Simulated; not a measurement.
# RuN₂ (singlet): correlated methods under varied settings at a displaced geometry (v2)

What do other methods and options give for RuN₂ (singlet) at this geometry, and how long do they take?

The runs use an electronic-structure code, Gaussian basis; the settings change from run to run.

8 further runs of the same task are left out: 2 that didn't finish, 6 set aside as unsound or not needed.

**1. What is computed**

The geometry is a PBE0/def2-TZVP stationary point (not a proven minimum) with its atoms shifted at random (size 0.100 Å). No spin-orbit coupling is included. Elements past krypton take def2 core potentials.

3 atoms, charge 0, spin multiplicity 1.

Atoms are counted from 1 here; the program's logs count them from 0.

Bond lengths: Ru1–N2 1.797 Å, N2–N3 1.133 Å. Angles: Ru1–N2–N3 170.7°.

**2. MP2 on RHF/def2-mTZVP**

The input, in.yaml:

```yaml
crystal:
  periodic: [false, false, false]
  atoms:
    - {symbol: Ru, position_ang: [0.084376, 0.005225, 1.569398]}
    - {symbol: N, position_ang: [-0.080498, 0.013599, -0.219609]}
    - {symbol: N, position_ang: [-0.003878, -0.018825, -1.349789]}
basis:
  gaussian: {orbitals: def2-mTZVP, point_charges: [{charge: 1.00, position_ang: [3.154, 0.298, 0.232]}]}
magnetization: {spin_polarized: false}
correlation: {method: mp2, electrons: outside_noble_gas}
output: {forces: true}
```

The run is started by

```bash
> dft run in.yaml --threads 1 --pin off --events-out ev --progress --plain --max-ram 2393MiB
```

Log (excerpt; [...] marks lines left out):

```text
Functional definition: HF
  name "HF"
  cite "Fock, Z. Phys. 61, 126 (1930) doi:10.1007/BF01340294"
  parent pbe
[...]
681 factors; integrals over basis functions are off by at most 7.3e-4 eV
[...]
mean field -5523.13055868 eV, -202.9713043190 hartree, gradient 3.4e-6 eV, S^2 0.000000; 8 other end points of the search recorded, 0 dependent functions left out; unrestricted orbitals would lower it
[...]
unrestricted determinant -5524.42776409 eV, -203.0189757386 hartree, S^2 1.6263
6 core orbitals not correlated: weight in the atoms' cores, before any rotation towards them, 0.997 or more for the frozen orbitals, at most 0.002 for the correlated occupied ones
reference -5523.13055868 eV, -202.9713043190 hartree; 9, 9 occupied and 56, 56 virtual orbitals, 681 factors
second order -13.00303707 eV of doubles, -0.00000000 eV of singles
[...]
Total energy: -5536.13359575 eV, -203.4491571176 hartree
Atom 0 at     0.084376     0.005225     1.569398 Å, force     0.585384     0.081709     1.399729 eV/Å
Atom 1 at    -0.080498     0.013599    -0.219609 Å, force     0.347681     0.009546     0.663850 eV/Å
Atom 2 at    -0.003878    -0.018825    -1.349789 Å, force    -0.144815    -0.018148    -2.311300 eV/Å
Dipole moment:    -0.747310    -0.077171     0.839256 e Å
```

Wall time 4.9 s (1 thread of Arm Neoverse V2, shared host).

**3. HF/def2-SVP**

The input, in.yaml:

```yaml
crystal:
  periodic: [false, false, false]
  atoms:
    - {symbol: Ru, position_ang: [0.084376, 0.005225, 1.569398]}
    - {symbol: N, position_ang: [-0.080498, 0.013599, -0.219609]}
    - {symbol: N, position_ang: [-0.003878, -0.018825, -1.349789]}
basis:
  gaussian: {orbitals: def2-SVP}
magnetization: {spin_polarized: false}
hamiltonian: {xc: hf}
output: {forces: true, orbitals: {seedname: orbitals}}
```

Launched as before.

Log (excerpt; [...] marks lines left out):

```text
Functional definition: HF
  name "HF"
  cite "Fock, Z. Phys. 61, 126 (1930) doi:10.1007/BF01340294"
  parent pbe
[...]
616 factors; integrals over basis functions are off by at most 1.3e-3 eV
[...]
mean field -5518.49530922 eV, -202.8009620434 hartree, gradient 2.4e-10 eV, S^2 0.000000; 6 other end points of the search recorded, 0 dependent functions left out
[...]
reference -5518.49530922 eV, -202.8009620434 hartree; 15, 15 occupied and 44, 44 virtual orbitals, 616 factors
Total energy: -5518.49530922 eV, -202.8009620434 hartree
Atom 0 at     0.084376     0.005225     1.569398 Å, force     0.191619     0.013798     3.696883 eV/Å
Atom 1 at    -0.080498     0.013599    -0.219609 Å, force     0.576474    -0.288205   -11.545626 eV/Å
Atom 2 at    -0.003878    -0.018825    -1.349789 Å, force    -0.768093     0.274408     7.848743 eV/Å
Dipole moment:     0.048175    -0.004240     0.399486 e Å
```

It took 4.1 s on 1 thread of Arm Neoverse V2, shared host.

**4. BCCD(T) on RHF/def2-SVP**

in.yaml: that of step 3 with these lines changed.

```diff
@@ -9,3 +9,3 @@
 magnetization: {spin_polarized: false}
-hamiltonian: {xc: hf}
-output: {forces: true, orbitals: {seedname: orbitals}}
+correlation: {method: bccd_t, electrons: valence}
+scf: {omitted_lower_state_checks: [cluster_reference]}
```

The command is unchanged.

Log (excerpt; [...] marks lines left out):

```text
Functional definition: HF
  name "HF"
  cite "Fock, Z. Phys. 61, 126 (1930) doi:10.1007/BF01340294"
  parent pbe
[...]
616 factors; integrals over basis functions are off by at most 1.3e-3 eV
[...]
mean field -5518.49530922 eV, -202.8009620434 hartree, gradient 3.0e-6 eV, S^2 0.000000; 8 other end points of the search recorded, 0 dependent functions left out; unrestricted orbitals would lower it
2 core orbitals not correlated: weight in the atoms' cores, before any rotation towards them, 1.000 or more for the frozen orbitals, at most 0.000 for the correlated occupied ones
reference -5518.49530922 eV, -202.8009620434 hartree; 13, 13 occupied and 44, 44 virtual orbitals, 616 factors
second order -18.78291786 eV of doubles, -0.00000000 eV of singles
cycle   1  -16.82450943 eV  change     2.0e0 eV  update   2.0e-1
[...]
cycle  19  -18.08420920 eV  change   -1.4e-6 eV  update   1.7e-5
perturbative correction -1.12387179 eV, -0.0413015266 hartree
Total energy: -5537.70339022 eV, -203.5068460002 hartree
Checks for a lower state left out: cluster_reference
```

Wall time 8 s (1 thread of Arm Neoverse V2, shared host).

From the report: correlation -19.2081 eV; largest double amplitude 0.15.

**5. MP2 on RHF/def2-SVP**

in.yaml: that of step 4 with these lines changed.

```diff
@@ -9,3 +9,3 @@
 magnetization: {spin_polarized: false}
-correlation: {method: bccd_t, electrons: valence}
-scf: {omitted_lower_state_checks: [cluster_reference]}
+correlation: {method: mp2, electrons: outside_noble_gas}
+output: {forces: true}
```

Same command.

Log (excerpt; [...] marks lines left out):

```text
Functional definition: HF
  name "HF"
  cite "Fock, Z. Phys. 61, 126 (1930) doi:10.1007/BF01340294"
  parent pbe
[...]
616 factors; integrals over basis functions are off by at most 1.3e-3 eV
[...]
mean field -5518.49530922 eV, -202.8009620434 hartree, gradient 3.0e-6 eV, S^2 0.000000; 8 other end points of the search recorded, 0 dependent functions left out; unrestricted orbitals would lower it
[...]
unrestricted determinant -5519.66416418 eV, -202.8439166708 hartree, S^2 1.1707
6 core orbitals not correlated: weight in the atoms' cores, before any rotation towards them, 0.997 or more for the frozen orbitals, at most 0.002 for the correlated occupied ones
reference -5518.49530922 eV, -202.8009620434 hartree; 9, 9 occupied and 44, 44 virtual orbitals, 616 factors
second order -14.53314838 eV of doubles, -0.00000000 eV of singles
[...]
Total energy: -5533.02845760 eV, -203.3350453954 hartree
Atom 0 at     0.084376     0.005225     1.569398 Å, force    -0.072971     0.031749     1.136146 eV/Å
Atom 1 at    -0.080498     0.013599    -0.219609 Å, force     0.201950    -0.025986     1.109966 eV/Å
Atom 2 at    -0.003878    -0.018825    -1.349789 Å, force    -0.128980    -0.005763    -2.246112 eV/Å
Dipole moment:     0.061172    -0.002457     0.708420 e Å
```

It took 7 s on 1 thread of Arm Neoverse V2, shared host.

**6. CCSD(T) on UHF/def2-SVP**

The input, in.yaml:

```yaml
crystal:
  periodic: [false, false, false]
  atoms:
    - {symbol: Ru, position_ang: [0.084376, 0.005225, 1.569398]}
    - {symbol: N, position_ang: [-0.080498, 0.013599, -0.219609]}
    - {symbol: N, position_ang: [-0.003878, -0.018825, -1.349789]}
basis:
  gaussian: {orbitals: def2-SVP, point_charges: [{charge: 0.50, position_ang: [4.274, -0.389, -0.354]}]}
magnetization: {spin_polarized: true, initial_magnetization: 0}
hamiltonian: {pseudopotentials: {relativity: scalar}}
correlation: {method: ccsd_t, electrons: outside_noble_gas, diis_vectors: 12}
```

Launched as before.

Log (excerpt; [...] marks lines left out):

```text
Functional definition: HF
  name "HF"
  cite "Fock, Z. Phys. 61, 126 (1930) doi:10.1007/BF01340294"
  parent pbe
[...]
616 factors; integrals over basis functions are off by at most 1.3e-3 eV
[...]
mean field -5521.21919321 eV, -202.9010629337 hartree, gradient 3.6e-9 eV, S^2 1.190563; 20 other end points of the search recorded, 0 dependent functions left out
determinant -5521.21919321 eV, -202.9010629337 hartree, with singles and doubles -5535.14342531 eV, -203.4127690253 hartree
determinant -5521.21890108 eV, -202.9010521982 hartree, with singles and doubles -5535.14346889 eV, -203.4127706267 hartree
determinant -5521.14311334 eV, -202.8982670502 hartree, with singles and doubles -5535.00380041 eV, -203.4076379049 hartree
determinant -5521.12079168 eV, -202.8974467443 hartree, with singles and doubles -5535.05278201 eV, -203.4094379453 hartree
[...]
determinant -5521.14311334 eV, -202.8982670502 hartree, with singles and doubles -5535.10253680 eV, -203.4112664002 hartree
determinant -5521.12079168 eV, -202.8974467443 hartree, with singles and doubles -5535.14075403 eV, -203.4126708576 hartree
determinant -5521.08628832 eV, -202.8961787691 hartree, with singles and doubles -5535.02598940 eV, -203.4084533350 hartree
6 core orbitals not correlated: weight in the atoms' cores, before any rotation towards them, 0.997 or more for the frozen orbitals, at most 0.002 for the correlated occupied ones
reference -5521.21890108 eV, -202.9010521982 hartree; 9, 9 occupied and 44, 44 virtual orbitals, 616 factors
second order -13.92639564 eV of doubles, -0.00000000 eV of singles
cycle   1  -13.96404343 eV  change   -3.5e-6 eV  update   8.1e-6
perturbative correction -0.84161383 eV, -0.0309287379 hartree
WARN: the results are in doubt because among natural orbitals the method converges to other amplitudes
Total energy: -5536.02455834 eV, -203.4451500669 hartree
Relativity: scalar
In doubt: among natural orbitals the method converges to other amplitudes
```

It took 97 s on 1 thread of Arm Neoverse V2, shared host.

From the report: ⟨S²⟩ of the determinant 1.190 (pure singlet: 0.00); correlation -14.8057 eV; T1 0.048; largest double amplitude 0.06. The determinant is far from a pure spin state, so its energy mixes those of several spin states (harmless only where they are near-degenerate, as at dissociation). The program marks this result as in doubt; its last lines say why.

**7. The runs in one table**

 † marks a result that the program doubts.

| level | correlated | functions | energy (eV) | time |
| --- | --- | --- | --- | --- |
| MP2 on RHF/def2-mTZVP (beside a point charge) | outside noble gas | 71 | -5536.1336 | 4.9 s |
| HF/def2-SVP |  | 59 | -5518.4953 | 4.1 s |
| BCCD(T) on RHF/def2-SVP | valence | 59 | -5537.7034 | 8 s |
| MP2 on RHF/def2-SVP | outside noble gas | 59 | -5533.0285 | 7 s |
| CCSD(T) on UHF/def2-SVP (beside a point charge, relativity set) † | outside noble gas | 59 | -5536.0246 | 97 s |

**8. Results**

| quantity | value |
| --- | --- |
| runs | 5 |
| quickest | HF/def2-SVP, 4.1 s |
| slowest | CCSD(T) on UHF/def2-SVP (beside a point charge, relativity set) †, 97 s |

**Reading.** Total energies in different bases, with other cores or another treatment of relativity can't be set against each other. CCSD(T) on UHF/def2-SVP (beside a point charge, relativity set) † took 23 times as long as HF/def2-SVP; the jobs differ in more than the method.
